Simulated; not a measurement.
# BaTiO3: tests of the settings

One table from this session's results is given with a row withheld; the runs are named, their logs left out.

Program: an electronic-structure code. Level of theory: DFT r2SCAN, scalar-relativistic, plane waves, PAW for the base; runs at other levels say so in their headings and inputs. These are calculated values, not measurements.

## Starting point

It takes space group Amm2 (No. 38, orthorhombic). The conventional cell has a = 3.984 Å, b = 5.674 Å, c = 5.692 Å, α = 90.00°, β = 90.00°, γ = 90.00°. Ba (site symmetry mm2) has 12 O at 2.80 to 2.89 Å in its first shell of neighbours. Around Ti (site symmetry mm2) lie 6 O at 1.95 to 2.07 Å. Around O (site symmetry mm2) lie 2 Ti at 1.99 Å and 4 Ba at 2.80 to 2.89 Å. Around O (site symmetry m) lie 2 Ti at 1.95 to 2.07 Å and 4 Ba at 2.82 to 2.84 Å.

As a file:

```xyz
5
Lattice="3.9841 0.0000 0.0000 0.0000 2.8371 2.8458 0.0000 -2.8371 2.8458" Properties=species:S:1:pos:R:3 pbc="T T T"
Ba    0.0000    0.0000    0.0000
Ti    1.9921    0.0000    2.8908
O     0.0000    0.0000    2.8008
O     1.9921   -1.3936    4.2579
O     1.9921    1.3936    4.2579
```

Source of the structure: the Crystallography Open Database. It is taken as it stands there.

## The base input

The input, input.yaml:

```yaml
crystal:
  lattice:
    - [3.9841, 0.0, 0.0]
    - [0.0, 2.83705, 2.8458]
    - [0.0, -2.83705, 2.8458]
  atoms:
    - { symbol: Ba, position: [0.0, 0.0, 0.0] }
    - { symbol: Ti, position: [0.5, 0.5079, 0.5079] }
    - { symbol: O, position: [0.0, 0.4921, 0.4921] }
    - { symbol: O, position: [0.5, 0.50251, 0.99371] }
    - { symbol: O, position: [0.5, 0.99371, 0.50251] }
basis:
  ecutwfc: 500
kpoints:
  mp_grid: { grid: [8, 8, 8] }
hamiltonian:
  xc: r2scan
scf:
  occupations: { method: gaussian, width: 0.02 }
output:
  forces: true
  stress: true
  eigenvalues: true
  populations: true
```


The first run:

The input, input.yaml:

```yaml
crystal:
  lattice:
    - [3.9841, 0.0, 0.0]
    - [0.0, 2.83705, 2.8458]
    - [0.0, -2.83705, 2.8458]
  atoms:
    - { symbol: Ba, position: [0.0, 0.0, 0.0] }
    - { symbol: Ti, position: [0.5, 0.5079, 0.5079] }
    - { symbol: O, position: [0.0, 0.4921, 0.4921] }
    - { symbol: O, position: [0.5, 0.50251, 0.99371] }
    - { symbol: O, position: [0.5, 0.99371, 0.50251] }
basis:
  ecutwfc: 420
kpoints:
  mp_grid: { grid: [8, 8, 8] }
hamiltonian:
  xc: lda
scf:
  occupations: { method: gaussian, width: 0.02 }
output:
  forces: true
  stress: true
  eigenvalues: true
```

Started as:

```console
$ dft run input.yaml --threads 1 --pin off --max-ram 2560MiB --backend cpu --events-out ev --progress --plain --runs-dir out
```

Steps of the session up to this table: Functional: LDA; Functional: PBE; Functional: PBEsol.

One of the session's tables, all rows but one given; the rest of the session is left out.

```
functional  gap on the mesh (eV)  pressure (GPa)  largest force (eV/Å)
    r2SCAN                  2.20            -1.3                 0.221
       LDA                     ?               ?                     ?
       PBE                  1.86             1.9                 0.201
    PBEsol                  1.81            -4.3                 0.221
```

Q: Estimate the row for LDA from the others.

As computed: gap on the mesh (eV): 1.77; pressure (GPa): -9.1; largest force (eV/Å): 0.254. In the column «gap on the mesh (eV)» it is the lowest.

Wall times with 5 atoms in the input, where recorded: PBE single point, 34 s; PBEsol single point, 35 s; LDA single point, 39 s; r2SCAN single point, 79 s; r2SCAN single point with spin-orbit coupling, 8.1 min. They ran on one thread of Intel Xeon at 2.5 GHz (Skylake/Cascade Lake). This isn't a like-for-like benchmark. The hosts were shared, so the times are rough. The program was a development build.
